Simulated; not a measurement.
# Bi (A7 type): from the first guess to the electronic structure

What volume does Bi (A7 type) take, and is it a metal or an insulator at this level? The pressure is brought towards zero step by step, and the electronic structure follows. Whether the element takes this structure at low temperature is a separate question.

Method: DFT PBEsol, scalar-relativistic, plane waves, PAW.

**1. The starting structure**

It takes space group R-3m (No. 166, trigonal). The conventional cell has a = 4.450 Å, b = 4.450 Å, c = 12.379 Å, α = 90.00°, β = 90.00°, γ = 120.00°. Around Bi (site symmetry 3m) lie 3 Bi at 2.98 Å.

As a file:

```
CELL_PARAMETERS angstrom
2.22514 1.28469 4.12626
-2.22514 1.28469 4.12626
0.00000 -2.56937 4.12626
ATOMIC_POSITIONS crystal
Bi 0.22754 0.22754 0.22754
Bi 0.77246 0.77246 0.77246
```

**2. Full relaxation**

input.yaml

```yaml
crystal:
  lattice:
    - [2.2251432831, 1.2846870735, 4.1262563025]
    - [-2.2251432831, 1.2846870735, 4.1262563025]
    - [0.0, -2.5693741469, 4.1262563025]
  atoms:
    - { symbol: Bi, position: [0.22754, 0.22754, 0.22754] }
    - { symbol: Bi, position: [0.77246, 0.77246, 0.77246] }
basis:
  ecutwfc: 420
  ecutrho_ratio: 4
kpoints:
  mp_grid: { grid: [12, 12, 12] }
hamiltonian:
  xc: pbesol
scf:
  occupations: { method: gaussian, width: 0.05 }
output:
  forces: true
  stress: true
  eigenvalues: true
relax:
  f_tol: 0.01
  max_steps: 60
  cell: { stress_tol: 0.15 }
```

Further steps of the session: A single point with the electronic structure.

Q: Predict the outcome of this session. Wanted: space group; conventional cell; volume; pressure; gap; states at the Fermi level.

**Answer**, as computed:

| quantity | value |
| --- | --- |
| space group | R-3m (No. 166) |
| conventional cell | a = 4.525 Å, b = 4.525 Å, c = 11.682 Å, α = 90.00°, β = 90.00°, γ = 120.00° |
| volume | 34.519 Å³/atom |
| pressure | -0.08 GPa |
| gap | none (metal) |
| states at the Fermi level | about 0.56 (mean within 0.5 eV; 0.026 at the level itself) per eV per cell |

In words: Over the one relaxation shown the cell moved from 35.39 to 34.52 Å³/atom, a change of -2.4 %, where the pressure is zero within 0.08 GPa. There is no gap at this level of theory; the largest share of the states at the Fermi level is Bi 6p (90 % of the projected weight). A measured lattice constant a of Bi is 4.546 Å (300 K; quoted in “Structural properties of Bi thin film grown on Si (111) by quasi-van der Waals epitaxy”, 2022, pmc:8854617); the calculated 4.525 Å misses it by -0.5 %. The calculation is for 0 K without zero-point motion. Measured lattice constant c of Bi: 11.862 Å (quoted in “Strain and atomic stacking of bismuth thin film in its quasi-van der Waals epitaxy on (111) Si substrate”, 2023, pmc:10643447). This calculation gives 11.682 Å (-1.5 %). Spin–orbit coupling is left out, though the cell holds Bi; in elements this heavy it can shift levels and gaps by tenths of an eV.

**Sources of the measured values.**

The bulk lattice constants in the hexagonal setting are a = 4.546 ± 0.0005 Å and c = 11.862 ± 0.001 Å, from earlier X-ray diffraction on a single crystal at room temperature, quoted in [7]. Thermal expansion makes them larger than those of a static lattice, by roughly 0.3% in a and 0.5% in c. The two atoms of the primitive cell lie 5.54 Å apart along the trigonal axis at room temperature, a literature value quoted in [1]; this is not the shortest Bi–Bi distance.

An 80 nm epitaxial film on Si(111) gave a mean a of 4.545 Å (standard deviation 0.0096 Å) and a mean c of 11.870 Å (0.0015 Å) [7]. Another film on Si(111) gave c = 11.86 ± 0.01 Å [6]. Scanning tunnelling microscopy on a Bi(111) film shows bilayer steps of 4.0 Å [9], in keeping with c/3.

Shubnikov–de Haas oscillations of an undoped single crystal at 2 K have a frequency of 6.352 T for the T-point hole pocket, with the field along the trigonal axis [2]. The hole Fermi energy derived from them is 11.5 meV, and the hole concentration 2.93 × 10¹⁷ cm⁻³ [2]. The overlap between the L-point electron band and the T-point hole band is about 37 meV at 4.2 K, as quoted in [2].

Raman spectra of a bulk crystal show the Eg mode at 70 cm⁻¹ and the A1g mode at 97 cm⁻¹ [4]. Coherent phonons in a 16 nm polycrystalline film at room temperature give 2.93 THz for A1g [10], or about 98 cm⁻¹. At room temperature anharmonicity lowers this mode by a few cm⁻¹ from its harmonic frequency. Earlier powder values are 69.0 and 94.5 cm⁻¹, quoted in [5], and a 40 nm evaporated film gave 69 and 94 cm⁻¹ [3]; both A1g values are somewhat low against the usual 97–98 cm⁻¹.

The extreme-ultraviolet reflectivity of a (0001) crystal peaks 0.6 eV above the Fermi level, which is placed at a photon energy of 24 eV; a calculation ties this peak to the energy where the empty states are densest [1]. The next large peak lies 3.10 ± 0.01 eV higher and is assigned to the deeper 5d level [1]. Tabulated levels quoted there, relative to the Fermi level, are −24.4 ± 0.6 eV (5d5/2) and −26.5 ± 0.5 eV (5d3/2) [1]; their difference of 2.1 eV is too uncertain to test the splitting, which is usually put near 3 eV.

In photoemission, a 12-bilayer Bi(111) film on InAs(111)A has a surface resonance 2 eV below the Fermi level at normal emission [11].

The remaining values are doubtful guides to the bulk. Evaporated films of 5–20 nm have modes at 73 and 98 cm⁻¹, a rise ascribed to phonon confinement in small grains [3]. Strained films on Si(111) give 72.7–75.8 cm⁻¹ for Eg and 98.7–101.0 cm⁻¹ for A1g, taken as a sign of departure from the rhombohedral structure [5], though higher frequencies alone do not prove a change of symmetry. A 4 nm Bi(110) film on sapphire has a slightly compressed mean layer spacing of 3.24 Å [8].

Sources

[1] "Coherent energy exchange between carriers and phonons in Peierls-distorted bismuth unveiled by broadband XUV pulses" (2021, arXiv:2103.03137)
[2] "P-type doping of elemental bismuth with indium, gallium and tin: a novel doping mechanism in solids" (2014, arXiv:1409.4358)
[3] "Raman Signal Reveals the Rhombohedral Crystallographic Structure in Ultra-thin Layers of Bismuth Thermally Evaporated on Amorphous Substrate" (2021, arXiv:2103.09400)
[4] "Method of Mechanical Exfoliation of Bismuth with Micro-Trench Structures" (2023, arXiv:2311.01321)
[5] "The Crystalline Structure of Thin Bismuth Layers Grown on Silicon (111) Substrates" (2022, doi:10.3390/ma15144847)
[6] "Phase-Selective Epitaxy of Trigonal and Orthorhombic Bismuth Thin Films on Si (111)" (2023, doi:10.3390/nano13142143)
[7] "Structural properties of Bi thin film grown on Si (111) by quasi-van der Waals epitaxy" (2022, doi:10.1038/s41598-022-06472-5)
[8] "Controlling the growth of Bi(110) and Bi(111) films on an insulating substrate" (2016, arXiv:1611.04556)
[9] "Surface Landau levels and spin states in bismuth (111) ultrathin films" (2016, doi:10.1038/ncomms10814)
[10] "Ultrafast scattering dynamics of coherent phonons in Bi$_{1-x}$Sb$_{x}$ in the Weyl semimetal phase" (2021, arXiv:2102.02397)
[11] "Bi monocrystal formation on InAs(111)A and B substrates" (2018, arXiv:1807.00306)

From “Structural properties of Bi thin film grown on Si (111) by quasi-van der Waals epitaxy”, 2022, pmc:8854617, for a bulk crystal of Bi at 300 K: lattice constant a 4.546 ± 0.0005 Å.

“Strain and atomic stacking of bismuth thin film in its quasi-van der Waals epitaxy on (111) Si substrate”, 2023, pmc:10643447 quotes, for a bulk crystal of Bi: lattice constant c 11.862 ± 0.001 Å.

Wall time of the runs with 2 atoms in the input: PBEsol single point, 24 s; PBEsol cell relaxation, 42 s. They ran on 4 threads (processor not recorded). This isn't a like-for-like benchmark. The program was a development build.
